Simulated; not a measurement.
# C₄H₈Sn: single points with varied inputs

How do the results and run time of C₄H₈Sn respond when the settings are drawn wide?

Method: the settings change from run to run; program: unnamed code, Gaussian basis.

## 1. The relaxed structure

An earlier PBE0-D4 in a triple-zeta def2 set relaxation fixed the geometry. Sn takes a core potential in def2 sets; no spin-orbit term is included.

13 atoms, charge 0, spin multiplicity 1.

Atoms are counted from 1 here; the program's logs count them from 0.

Bond lengths: C1–C2 1.328 Å, C1–H6 1.087 Å, C1–H7 1.088 Å, C2–Sn3 2.128 Å, C2–H8 1.088 Å, Sn3–C4 2.125 Å, Sn3–H9 1.712 Å, Sn3–H10 1.712 Å, C4–C5 1.328 Å, C4–H11 1.088 Å, C5–H12 1.088 Å, C5–H13 1.087 Å. Angles: C2–C1–H6 122.2°, C2–C1–H7 121.9°, H6–C1–H7 115.9°, C1–C2–Sn3 121.9°, C1–C2–H8 118.9°, Sn3–C2–H8 119.2°, C2–Sn3–C4 107.8°, C2–Sn3–H9 109.6°, C2–Sn3–H10 111.1°, C4–Sn3–H9 111.2°, C4–Sn3–H10 107.9°, H9–Sn3–H10 109.3°, Sn3–C4–C5 122.8°, Sn3–C4–H11 118.6°, C5–C4–H11 118.6°, C4–C5–H12 122.0°, C4–C5–H13 122.3°, H12–C5–H13 115.8°.

## 2. rPW86-PBE/def2-TZVP

This run has a point charge of 2.00 e beside it, D3(BJ) with three-body dispersion, the search for lower states set to off.

in.yaml

```yaml
crystal:
  periodic: [false, false, false]
  atoms:
    - {symbol: C, position_ang: [-1.067739, 1.917770, 0.557542]}
    - {symbol: C, position_ang: [-0.212271, 1.345552, 1.396219]}
    - {symbol: Sn, position_ang: [0.758868, -0.490637, 0.932943]}
    - {symbol: C, position_ang: [-0.184062, -1.306054, -0.788465]}
    - {symbol: C, position_ang: [0.415322, -1.379090, -1.971196]}
    - {symbol: H, position_ang: [-1.311563, 1.481277, -0.407830]}
    - {symbol: H, position_ang: [-1.565674, 2.855506, 0.794432]}
    - {symbol: H, position_ang: [-0.007008, 1.829947, 2.348372]}
    - {symbol: H, position_ang: [0.639913, -1.556375, 2.266998]}
    - {symbol: H, position_ang: [2.409662, -0.235924, 0.558088]}
    - {symbol: H, position_ang: [-1.205623, -1.670097, -0.699158]}
    - {symbol: H, position_ang: [-0.083860, -1.791425, -2.845467]}
    - {symbol: H, position_ang: [1.434534, -1.035347, -2.127577]}
basis:
  gaussian: {orbitals: def2-TZVP, point_charges: [{charge: 2.00, position_ang: [6.116, -0.808, 0.238]}]}
hamiltonian: {xc: {name: rPW86-PBE}, dispersion: d3bjatm}
scf: {lower_state_search: off}
```

Run with:

```sh
$ dft run in.yaml --threads 4 --pin off --events-out ev --progress --plain --max-ram 11315MiB
```

Standard output:

```text
Functional definition: rPW86-PBE
  name "rPW86-PBE"
  cite "Murray, Lee & Langreth, J. Chem. Theory Comput. 5, 2754 (2009) doi:10.1021/ct900365q"
  cite "Perdew, Burke & Ernzerhof, Phys. Rev. Lett. 77, 3865 (1996) doi:10.1103/PhysRevLett.77.3865"
  parent pbe
  exchange = rpw86_x
  correlation = pbe_c
these checks for a lower state are left out or cut short: stability, starts, cluster_reference, orbital_swaps, neighbouring_geometries, increment
1460 factors; their error is unknown
mean field evaluation 1: about -10106.2629 eV, gradient 8.9e1 eV
mean field evaluation 2: about -10026.2347 eV, gradient 1.8e2 eV
mean field evaluation 4: about -10125.1154 eV, gradient 1.9e1 eV
mean field evaluation 8: about -10125.9921 eV, gradient 2.5e-1 eV
mean field evaluation 16: about -10125.9525 eV, gradient 1.2e-3 eV
mean field -10125.95245678 eV, -372.1218891696 hartree, gradient 4.1e-6 eV, S^2 0.000000; 0 other end points of the search recorded, 0 dependent functions left out
reference -10125.95259673 eV, -372.1218943127 hartree; 27, 27 occupied and 195, 195 virtual orbitals, 1460 factors
Total energy: -10126.25019789 eV, -372.1328309535 hartree
Checks for a lower state left out: stability, starts, cluster_reference, orbital_swaps, neighbouring_geometries, increment
```

Run time: 3.2 s. Hardware: 4 threads of Arm Neoverse V1, shared host; peak memory 0.29 GiB.

## 3. B2GP-PLYP/x2c-TZVPPall

This run has high accuracy.

in.yaml: that of step 2 with these lines changed.

```diff
@@ -17,4 +17,4 @@
 basis:
-  gaussian: {orbitals: def2-TZVP, point_charges: [{charge: 2.00, position_ang: [6.116, -0.808, 0.238]}]}
-hamiltonian: {xc: {name: rPW86-PBE}, dispersion: d3bjatm}
-scf: {lower_state_search: off}
+  gaussian: {orbitals: x2c-TZVPPall}
+hamiltonian: {xc: {name: B2GP-PLYP}}
+accuracy: high
```

Same command.

Standard output, shortened:

```text
Functional definition: B2GP-PLYP
  name "B2GP-PLYP"
  cite "Karton, Tarnopolsky, Lamère, Schatz & Martin, J. Phys. Chem. A 112, 12868 (2008) doi:10.1021/jp801805p"
  cite "Becke, Phys. Rev. A 38, 3098 (1988) doi:10.1103/PhysRevA.38.3098"
  cite "Lee, Yang & Parr, Phys. Rev. B 37, 785 (1988) doi:10.1103/PhysRevB.37.785"
[...]
5324 factors; integrals over basis functions are off by at most 7.5e-8 eV
[...]
mean field -172315.37859379 eV, -6332.4733637631 hartree, gradient 6.8e-8 eV, S^2 0.000000; 0 other end points of the search recorded, 0 dependent functions left out
22 core orbitals not correlated: weight in the atoms' cores, before any rotation towards them, 1.000 or more for the frozen orbitals, at most 0.000 for the correlated occupied ones
reference -172315.37861791 eV, -6332.4733646494 hartree; 19, 19 occupied and 255, 255 virtual orbitals, 5324 factors
second order -31.40493690 eV of doubles, -0.00000000 eV of singles
Total energy: -172326.68439519 eV, -6332.8888443013 hartree
Relativity: scalar
```

It took 44 s on 4 threads of Arm Neoverse V1, shared host; peak memory 2.8 GiB.

## 4. B3LYP5/def2-TZVPD

This run has charge +1, multiplicity 2, a grid of angular degree 47, relativity set to scalar.

in.yaml: that of step 3 with these lines changed.

```diff
@@ -17,4 +17,5 @@
 basis:
-  gaussian: {orbitals: x2c-TZVPPall}
-hamiltonian: {xc: {name: B2GP-PLYP}}
-accuracy: high
+  gaussian: {orbitals: def2-TZVPD, final_grid: {core_spheres: 20, valence_spheres: 16, degree: 47}}
+total_charge: 1
+magnetization: {spin_polarized: true, initial_magnetization: 1}
+hamiltonian: {xc: {name: B3LYP5}, pseudopotentials: {relativity: scalar}}
```

Same command.

Standard output, shortened:

```text
Functional definition: B3LYP5
  name "B3LYP5"
  cite "Stephens, Devlin, Chabalowski & Frisch, J. Phys. Chem. 98, 11623 (1994) doi:10.1021/j100096a001"
  cite "Becke, Phys. Rev. A 38, 3098 (1988) doi:10.1103/PhysRevA.38.3098"
  cite "Lee, Yang & Parr, Phys. Rev. B 37, 785 (1988) doi:10.1103/PhysRevB.37.785"
  cite "Vosko, Wilk & Nusair, Can. J. Phys. 58, 1200 (1980) doi:10.1139/p80-159"
[...]
1568 factors; their error is unknown
[...]
mean field -10098.41970428 eV, -371.1100791777 hartree, gradient 1.5e-5 eV, S^2 0.758196; 6 other end points of the search recorded, 0 dependent functions left out
reference -10098.42002184 eV, -371.1100908476 hartree; 27, 26 occupied and 249, 250 virtual orbitals, 1568 factors
Total energy: -10098.42002184 eV, -371.1100908476 hartree
Relativity: scalar
```

It took 1.7 min on 4 threads of Arm Neoverse V1, shared host; peak memory 1.6 GiB.

⟨S²⟩ 0.758.

## 5. SPW92/def2-SVPD

Options: charge +1, multiplicity 2, atoms shaken by 0.03 Å, the search for lower states set to off.

in.yaml

```yaml
crystal:
  periodic: [false, false, false]
  atoms:
    - {symbol: C, position_ang: [-1.046746, 1.944101, 0.629611]}
    - {symbol: C, position_ang: [-0.210392, 1.339117, 1.387463]}
    - {symbol: Sn, position_ang: [0.725637, -0.493170, 0.898716]}
    - {symbol: C, position_ang: [-0.181824, -1.339068, -0.803814]}
    - {symbol: C, position_ang: [0.353543, -1.348357, -1.940875]}
    - {symbol: H, position_ang: [-1.373626, 1.516569, -0.440860]}
    - {symbol: H, position_ang: [-1.558717, 2.867433, 0.759199]}
    - {symbol: H, position_ang: [0.027288, 1.767673, 2.385511]}
    - {symbol: H, position_ang: [0.617822, -1.567513, 2.176337]}
    - {symbol: H, position_ang: [2.347872, -0.283088, 0.606385]}
    - {symbol: H, position_ang: [-1.135974, -1.656368, -0.716625]}
    - {symbol: H, position_ang: [-0.101152, -1.831755, -2.837213]}
    - {symbol: H, position_ang: [1.381960, -1.036875, -2.084278]}
basis:
  gaussian: {orbitals: def2-SVPD}
total_charge: 1
magnetization: {spin_polarized: true, initial_magnetization: 1}
hamiltonian: {xc: {name: SPW92}}
scf: {lower_state_search: off}
output: {forces: true}
```

The command is unchanged.

Standard output, shortened:

```text
Functional definition: SPW92
  name "SPW92"
  cite "Dirac, Proc. Camb. Phil. Soc. 26, 376 (1930) doi:10.1017/S0305004100016108"
  cite "Slater, Phys. Rev. 81, 385 (1951) doi:10.1103/PhysRev.81.385"
  cite "Perdew & Wang, Phys. Rev. B 45, 13244 (1992) doi:10.1103/PhysRevB.45.13244"
[...]
1541 factors; their error is unknown
[...]
mean field -10044.37572638 eV, -369.1239996219 hartree, gradient 7.8e-6 eV, S^2 0.751077; 0 other end points of the search recorded, 0 dependent functions left out
[...]
reference -10044.37577583 eV, -369.1240014394 hartree; 27, 26 occupied and 149, 150 virtual orbitals, 1541 factors
Total energy: -10044.37577583 eV, -369.1240014394 hartree
Atom 0 at    -1.046746     1.944101     0.629611 Å, force    -1.886379    -1.037375    -4.539972 eV/Å
Atom 1 at    -0.210392     1.339117     1.387463 Å, force     0.888418    -0.337194     1.632674 eV/Å
[...]
Atom 5 at    -1.373626     1.516569    -0.440860 Å, force     0.276349     0.454139     1.928662 eV/Å
Atom 6 at    -1.558717     2.867433     0.759199 Å, force    -0.306465     1.795645     0.499940 eV/Å
Atom 7 at     0.027288     1.767673     2.385511 Å, force     0.104281    -0.586488     0.403321 eV/Å
Atom 8 at     0.617822    -1.567513     2.176337 Å, force    -0.165024    -0.129568     0.759460 eV/Å
Atom 9 at     2.347872    -0.283088     0.606385 Å, force     0.722092     0.035157    -0.358613 eV/Å
Atom 10 at    -1.135974    -1.656368    -0.716625 Å, force    -4.264662    -1.028636     0.949661 eV/Å
Atom 11 at    -0.101152    -1.831755    -2.837213 Å, force     0.038903    -0.195056     0.142245 eV/Å
Atom 12 at     1.381960    -1.036875    -2.084278 Å, force     0.718123     0.752811    -0.580886 eV/Å
Dipole moment:    -0.416072     0.336340    -0.384682 e Å
Checks for a lower state left out: stability, starts, cluster_reference, orbital_swaps, neighbouring_geometries, increment
```

It took 2 s on 4 threads of Arm Neoverse V1, shared host.

Largest force 5.025 eV/Å, ⟨S²⟩ 0.751.

## 6. r2SCAN0/def2-TZVP

Options: D3(BJ) with three-body dispersion.

in.yaml

```yaml
crystal:
  periodic: [false, false, false]
  atoms:
    - {symbol: C, position_ang: [-1.067739, 1.917770, 0.557542]}
    - {symbol: C, position_ang: [-0.212271, 1.345552, 1.396219]}
    - {symbol: Sn, position_ang: [0.758868, -0.490637, 0.932943]}
    - {symbol: C, position_ang: [-0.184062, -1.306054, -0.788465]}
    - {symbol: C, position_ang: [0.415322, -1.379090, -1.971196]}
    - {symbol: H, position_ang: [-1.311563, 1.481277, -0.407830]}
    - {symbol: H, position_ang: [-1.565674, 2.855506, 0.794432]}
    - {symbol: H, position_ang: [-0.007008, 1.829947, 2.348372]}
    - {symbol: H, position_ang: [0.639913, -1.556375, 2.266998]}
    - {symbol: H, position_ang: [2.409662, -0.235924, 0.558088]}
    - {symbol: H, position_ang: [-1.205623, -1.670097, -0.699158]}
    - {symbol: H, position_ang: [-0.083860, -1.791425, -2.845467]}
    - {symbol: H, position_ang: [1.434534, -1.035347, -2.127577]}
basis:
  gaussian: {orbitals: def2-TZVP}
hamiltonian: {xc: {name: r2SCAN0}, dispersion: d3bjatm}
```

Same command.

Standard output, shortened:

```text
Functional definition: r2SCAN0
  name "r2SCAN0"
  cite "Bursch, Neugebauer, Ehlert & Grimme, J. Chem. Phys. 156, 134105 (2022) doi:10.1063/5.0086040"
  cite "Furness, Kaplan, Ning, Perdew & Sun, J. Phys. Chem. Lett. 11, 8208 (2020) doi:10.1021/acs.jpclett.0c02405"
  cite "Furness, Kaplan, Ning, Perdew & Sun, J. Phys. Chem. Lett. 11, 9248 (2020) doi:10.1021/acs.jpclett.0c03077"
  parent r2scan
[...]
1533 factors; their error is unknown
[...]
mean field -10107.57432042 eV, -371.4465051153 hartree, gradient 6.6e-5 eV, S^2 0.000000; 0 other end points of the search recorded, 0 dependent functions left out
reference -10107.57433322 eV, -371.4465055857 hartree; 27, 27 occupied and 195, 195 virtual orbitals, 1533 factors
Total energy: -10107.67609100 eV, -371.4502451152 hartree
```

Wall time 4.7 s (4 threads of Arm Neoverse V1, shared host); peak memory 0.47 GiB.

## 7. rPW86-PBE/def2-mTZVP

Set apart from the defaults: charge +1, multiplicity 2, atoms shaken by 0.03 Å, D3(BJ) with three-body dispersion, the search for lower states set to off.

in.yaml

```yaml
crystal:
  periodic: [false, false, false]
  atoms:
    - {symbol: C, position_ang: [-1.086437, 1.894074, 0.546669]}
    - {symbol: C, position_ang: [-0.258585, 1.348785, 1.407442]}
    - {symbol: Sn, position_ang: [0.738161, -0.493261, 0.976294]}
    - {symbol: C, position_ang: [-0.190673, -1.314696, -0.743876]}
    - {symbol: C, position_ang: [0.389464, -1.380208, -1.998299]}
    - {symbol: H, position_ang: [-1.301604, 1.477886, -0.374601]}
    - {symbol: H, position_ang: [-1.618364, 2.899379, 0.782299]}
    - {symbol: H, position_ang: [0.021592, 1.841510, 2.331823]}
    - {symbol: H, position_ang: [0.663852, -1.535025, 2.246067]}
    - {symbol: H, position_ang: [2.413816, -0.253087, 0.580052]}
    - {symbol: H, position_ang: [-1.245035, -1.647915, -0.702804]}
    - {symbol: H, position_ang: [-0.055251, -1.796051, -2.850859]}
    - {symbol: H, position_ang: [1.481777, -1.031830, -2.122990]}
basis:
  gaussian: {orbitals: def2-mTZVP}
total_charge: 1
magnetization: {spin_polarized: true, initial_magnetization: 1}
hamiltonian: {xc: {name: rPW86-PBE}, dispersion: d3bjatm}
scf: {lower_state_search: off}
```

The command is unchanged.

Standard output, shortened:

```text
Functional definition: rPW86-PBE
  name "rPW86-PBE"
  cite "Murray, Lee & Langreth, J. Chem. Theory Comput. 5, 2754 (2009) doi:10.1021/ct900365q"
  cite "Perdew, Burke & Ernzerhof, Phys. Rev. Lett. 77, 3865 (1996) doi:10.1103/PhysRevLett.77.3865"
  parent pbe
[...]
1465 factors; their error is unknown
[...]
mean field -10115.20151681 eV, -371.7267994130 hartree, gradient 1.7e-6 eV, S^2 0.753426; 0 other end points of the search recorded, 0 dependent functions left out
reference -10115.20165473 eV, -371.7268044815 hartree; 27, 26 occupied and 109, 110 virtual orbitals, 1465 factors
Total energy: -10115.49865618 eV, -371.7377190832 hartree
Checks for a lower state left out: stability, starts, cluster_reference, orbital_swaps, neighbouring_geometries, increment
```

Wall time 5 s (4 threads of Arm Neoverse V1, shared host).

⟨S²⟩ 0.753.

## 8. r2SCAN/x2c-TZVPPall

This run has atoms shaken by 0.03 Å, D3(BJ) dispersion.

in.yaml

```yaml
crystal:
  periodic: [false, false, false]
  atoms:
    - {symbol: C, position_ang: [-1.067573, 1.944743, 0.569878]}
    - {symbol: C, position_ang: [-0.195833, 1.361423, 1.428532]}
    - {symbol: Sn, position_ang: [0.773386, -0.508069, 0.978923]}
    - {symbol: C, position_ang: [-0.167524, -1.317466, -0.775081]}
    - {symbol: C, position_ang: [0.461106, -1.355326, -1.972755]}
    - {symbol: H, position_ang: [-1.324186, 1.458559, -0.420491]}
    - {symbol: H, position_ang: [-1.634596, 2.861320, 0.735430]}
    - {symbol: H, position_ang: [-0.032204, 1.788231, 2.383644]}
    - {symbol: H, position_ang: [0.651107, -1.592694, 2.313682]}
    - {symbol: H, position_ang: [2.493494, -0.171712, 0.571351]}
    - {symbol: H, position_ang: [-1.163002, -1.633105, -0.757888]}
    - {symbol: H, position_ang: [-0.096403, -1.770700, -2.846369]}
    - {symbol: H, position_ang: [1.436732, -0.988374, -2.127987]}
basis:
  gaussian: {orbitals: x2c-TZVPPall}
hamiltonian: {xc: {name: r2SCAN}, dispersion: d3bj}
output: {forces: true}
```

Launched as before.

Standard output, shortened:

```text
Warning: the engine holds no damping parameters fitted to this dispersion correction and functional, so the run takes those fitted to r2scan beside the three-body term, which d3bj leaves out (hamiltonian.dispersion, under Limitations)
Functional definition: r2SCAN
  name "r2SCAN"
  cite "Furness, Kaplan, Ning, Perdew & Sun, J. Phys. Chem. Lett. 11, 8208 (2020) doi:10.1021/acs.jpclett.0c02405"
  cite "Furness, Kaplan, Ning, Perdew & Sun, J. Phys. Chem. Lett. 11, 9248 (2020) doi:10.1021/acs.jpclett.0c03077"
  parent r2scan
[...]
1760 factors; their error is unknown
[...]
mean field -172352.34593688 eV, -6333.8318885642 hartree, gradient 2.1e-5 eV, S^2 0.000000; 0 other end points of the search recorded, 0 dependent functions left out
[...]
reference -172352.34595130 eV, -6333.8318890944 hartree; 41, 41 occupied and 255, 255 virtual orbitals, 1760 factors
Total energy: -172352.43206185 eV, -6333.8350535986 hartree
Relativity: scalar
[...]
Atom 2 at     0.773386    -0.508069     0.978923 Å, force     0.597067     0.299442    -0.377138 eV/Å
Atom 3 at    -0.167524    -1.317466    -0.775081 Å, force     2.229769     0.715370    -1.021628 eV/Å
Atom 4 at     0.461106    -1.355326    -1.972755 Å, force    -2.295555    -0.678447     0.571996 eV/Å
Atom 5 at    -1.324186     1.458559    -0.420491 Å, force     0.484378     0.528582     1.108153 eV/Å
Atom 6 at    -1.634596     2.861320     0.735430 Å, force     0.279383    -0.034922     0.340943 eV/Å
Atom 7 at    -0.032204     1.788231     2.383644 Å, force     0.212075     0.595098     0.871620 eV/Å
Atom 8 at     0.651107    -1.592694     2.313682 Å, force     0.049583     0.117972    -0.089753 eV/Å
Atom 9 at     2.493494    -0.171712     0.571351 Å, force    -0.887753    -0.263124     0.231596 eV/Å
Atom 10 at    -1.163002    -1.633105    -0.757888 Å, force    -1.511847    -0.620649     0.255896 eV/Å
Atom 11 at    -0.096403    -1.770700    -2.846369 Å, force     0.637486     0.412548     0.547848 eV/Å
Atom 12 at     1.436732    -0.988374    -2.127987 Å, force     1.102444     0.249595    -0.190110 eV/Å
Dipole moment:    -0.140098     0.032522    -0.058477 e Å
```

Wall time 9 s (4 threads of Arm Neoverse V1, shared host); peak memory 0.49 GiB.

Largest force 2.555 eV/Å, dipole 0.75 D.

## 9. All runs side by side

```
                 level  charge  multiplicity               geometry  functions  energy (eV)     time
   rPW86-PBE/def2-TZVP       0             1  relaxed, point charge        222   -10126.250    3.2 s
B2GP-PLYP/x2c-TZVPPall       0             1                relaxed        296  -172326.684     44 s
     B3LYP5/def2-TZVPD       1             2                relaxed        276   -10098.420  1.7 min
       SPW92/def2-SVPD       1             2                 shaken        176   -10044.376      2 s
     r2SCAN0/def2-TZVP       0             1                relaxed        222   -10107.676    4.7 s
  rPW86-PBE/def2-mTZVP       1             2                 shaken        136   -10115.499      5 s
   r2SCAN/x2c-TZVPPall       0             1                 shaken        296  -172352.432      9 s
```

## 10. Summary of results

| quantity | value |
| --- | --- |
| runs | 7 |
| quickest | SPW92/def2-SVPD, 2 s |
| slowest | B3LYP5/def2-TZVPD, 1.7 min |
| spread of total energies, same state and geometry | 162219.0 eV |

In words: Run time spans a factor of 52, from SPW92/def2-SVPD to B3LYP5/def2-TZVPD. The jobs differ in tasks and options as well as level. Total energies at one charge and spin differ by 162219 eV between levels, so only differences within one level mean anything. Some of these runs are scalar-relativistic and others not, which shifts the totals of all-electron atoms past neon by several eV an atom and more; core potentials, where a basis has them, take the core out of the total altogether.
